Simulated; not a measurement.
# TePdSe (P3m1): test of the smearing width, by script

Wanted for TePdSe (P3m1): a test of the smearing width.

Program: an electronic-structure code, driven from Python. Level of theory: DFT LDA, plane waves, PAW. These are calculated values, not measurements.

## 1. The structure

The structure is trigonal, space group P3m1 (No. 156). Conventional cell: a = 3.927 Å, b = 3.927 Å, c = 5.029 Å, α = 90.00°, β = 90.00°, γ = 120.00°. Te (site symmetry 3m) has 3 Pd at 2.66 Å in its first shell of neighbours. Around Pd (site symmetry 3m) lie 3 Se at 2.60 Å and 3 Te at 2.66 Å. Around Se (site symmetry 3m) lie 3 Pd at 2.60 Å.

No structure file is read: the coordinates are typed or built in the script.

## 2. The script

tepdse.py

```python
'''Smearing width test for TePdSe.'''

import dft as az
import pandas as pd

XC = 'lda'
K_SPACING = 0.2
ECUT = 450

crystal = (
    az.Lattice.of((3.927442, 0.0, 0.0), (-1.963721, 3.401265, 0.0), (0.0, 0.0, 5.028894))
    .atom('Te', (0.0, 0.0, 0.730549))
    .atom('Pd', (1 / 3, 2 / 3, 0.008911))
    .atom('Se', (2 / 3, 1 / 3, 0.260541))
)

calc = (
    crystal.calculation()
    .functional(XC)
    .pseudopotentials('paw')
    .kpoints(spacing=K_SPACING)
    .basis(ECUT)
)

rows = []
for value in [0.5, 0.3, 0.2, 0.1]:
    r = calc.occupations('methfessel_paxton', width=value).run().report
    rows.append((value, r['free_energy_ev'] / len(r['lattice']['sites']), r['n_iterations'], r['n_kpoints']))

table = pd.DataFrame(rows, columns=['width (eV)', 'F/atom (eV)', 'iterations', 'k-points'])
print(table.round(5).to_string(index=False))

# differences from the last row
for row in rows[:-1]:
    shift = 1000 * (row[1] - rows[-1][1])
    print(f'{row[0]}: {shift:+.2f} meV/atom' + ('  (within 5 meV)' if abs(shift) < 5 else ''))
```

## 3. Launch

Started as:

```
$ python tepdse.py
```

The log of the run:

```text
 width (eV)  F/atom (eV)  iterations  k-points
        0.5  -6352.02714           6        80
        0.3  -6352.02751           6        80
        0.2  -6352.02726           6        80
        0.1  -6352.02678           6        80
0.5: -0.36 meV/atom  (within 5 meV)
0.3: -0.72 meV/atom  (within 5 meV)
0.2: -0.48 meV/atom  (within 5 meV)
```

It took 47 s on 1 thread of Arm Neoverse V1, shared host; peak memory 0.52 GiB.

## 4. The engine's runs

The 4 runs, in the order started:

| run | width (eV) | energy from run 4 (meV/atom) | the same at zero width (meV/atom) | SCF cycles | CPU time (s) |
| --- | --- | --- | --- | --- | --- |
| 1 | 0.5 | -0.36 | -1.15 | 6 | 11 |
| 2 | 0.3 | -0.72 | -0.79 | 6 | 11 |
| 3 | 0.2 | -0.48 | -0.43 | 6 | 11 |
| 4 | 0.1 | 0.00 | 0.00 | 6 | 12 |

Energies are free energies F = E - TS of the smeared occupations. 

## 5. What came out

| quantity | value |
| --- | --- |
| runs compared | 4 |
| last run but one, from the last | -0.48 meV/atom |
| within 5 meV/atom of the last run from | 0.5 |

What this shows: Going from 0.1 to 0.5 eV changes F by -0.4 meV an atom. This scheme is built to cancel the term in the square of the width, so the shifts stay small and are partly the mesh's error. Caveats:
- The run is spin-unpolarised.
- The narrowest width needs the finest mesh, so the last row is no converged reference.
- This cell is a computed structure, which may not be the phase found in nature.
